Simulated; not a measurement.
# LaCo5 under changes of volume

One of the cells (14.957 Å³/atom); the others are scaled copies at fixed shape and fractional positions:

```
CELL_PARAMETERS angstrom
5.10900 0.00000 0.00000
-2.55450 4.42452 0.00000
0.00000 0.00000 3.97000
ATOMIC_POSITIONS crystal
La 0.00000 0.00000 0.00000
Co 0.00000 0.50000 0.50000
Co 0.50000 0.50000 0.50000
Co 0.50000 0.00000 0.50000
Co 0.66667 0.33333 0.00000
Co 0.33333 0.66667 0.00000
```

```yaml
Program: an electronic-structure code
Functional: PBEsol
Potentials_or_basis: built-in PAW
Cutoff: "420 eV (not typed: the program's choice for these potentials)"
k_mesh: 6 × 6 × 7
Occupations: fermi-dirac, width 0.05 eV
Spin: collinear spin, ferromagnetic start
Starting_moments: "[0.0, 2.0, 2.0, 2.0, 2.0, 2.0] μB"
```

```tsv
volume (Å³/atom)	energy over the lowest point (meV/atom)	pressure (GPa)	moment (μB per cell)
14.059	0.00	-2.1	6.93
14.359	6.71	-5.0	7.02
14.658	18.65	-7.7	7.07
14.957	35.34	-10.0	7.10
15.256	56.25	-12.1	7.14
15.555	80.90	-14.0	7.18
15.854	?	?	?
```

Task: What does the run at 15.854 Å³/atom give?

Result: Energy over the lowest point 108.77 meV/atom; pressure -15.6 GPa; moment 7.24 μB per cell.

Worked out: A Birch-Murnaghan fit of order 3 (a polynomial in V^(-2/3)) to the other rows has its minimum at 13.87 Å³/atom, just outside them, with B0 = V·E''(V) = 158 GPa and B' = 4.3 at fixed shape and positions, which overstates the stiffness. It gives 108.93 meV/atom at 15.854 Å³/atom, against the run's 108.77, and -dE/dV = -15.9 GPa, against -15.6. A parabola through the other rows of the moment, of slope 0.0358 μB per Å³/atom there, extrapolates to 7.19 μB, against the run's 7.24.

Energies are extrapolated to zero smearing.

Caveats: the PAW data sets come from PBE, with cores solved anew for the run's functional, which leaves a small shift of forces and pressure.

Timing: 7 timed runs behind this (PBEsol single point; inputs of 6 atoms) needed 21 to 45 s of wall time each (median 32 s), on one thread of Intel Xeon at 2.3 GHz. Launch command: `dft run input.yaml --threads 1 --pin off --max-ram 3584MiB --backend cpu --events-out ev --progress --plain --runs-dir out`. The hosts were shared with other jobs. The program was a development build.
